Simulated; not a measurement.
Crystal: MoRu.

```xyz
2
Lattice="2.7774 0.0000 0.0000 -1.3887 2.4053 0.0000 0.0000 0.0000 4.4637" Properties=species:S:1:pos:R:3 pbc="T T T"
Ru    0.0000    1.6035    2.2319
Mo    1.3887    0.8018    0.0000
```

The cell comes from a database or a generator and needn't be the stable form of this composition.

* Program: an electronic-structure code
* Task: relaxation of cell and atoms
* Functional: HSE06
* Potentials or basis: built-in PAW
* Cutoff: 420 eV (not typed: the program's choice for these potentials)
* k mesh: 6 × 6 × 3
* Occupations: fermi-dirac, width 0.05 eV
* Spin: no spin polarisation

At the start: volume 14.91 Å³/atom.

**Question.** Where does the relaxation end?

**Answer.** It ends after 5 steps and the volume is 14.20 Å³/atom (-4.7 %); space group P-6m2 (No. 187, to 0.05 Å).

The path:
| step | energy change (eV) | largest force (eV/Å) | volume (Å³) |
| --- | --- | --- | --- |
| 1 | 0.0000 | 0.0000 | 29.82 |
| 2 | -0.0781 | 0.0000 | 28.57 |
| 3 | -0.0803 | 0.0000 | 28.36 |
| 4 | -0.0805 | 0.0000 | 28.41 |
| 5 | -0.0800 | 0.0000 | 28.41 |

Final structure:
```yaml
crystal:
  lattice:
    - [2.71058, 0.00000, 0.00000]
    - [-1.35529, 2.34743, 0.00000]
    - [0.00000, 0.00000, 4.46456]
  atoms:
    - { symbol: Ru, position: [0.33333, 0.66667, 0.50000] }
    - { symbol: Mo, position: [0.66667, 0.33333, 0.00000] }
```

Caveat: the k mesh is coarse (spacing up to 0.47 Å⁻¹), so the values aren't converged, least of all with exact exchange; the plane-wave basis is chosen anew once the cell has moved, so the energies of steps on either side of that aren't comparable; the PAW data sets come from PBE, with cores solved anew for the run's functional, which leaves a small shift of forces and pressure.

A run of the HSE06 cell relaxation behind this (2 atoms in its input) took 64 s of wall time on 2 threads of Arm Neoverse V1, with a peak memory of 0.79 GiB. Launch command: `dft run input.yaml --threads 2 --pin off --max-ram 5632MiB --backend cpu --events-out ev --progress --plain --runs-dir out`. The host was shared with other jobs. The program was a development build.
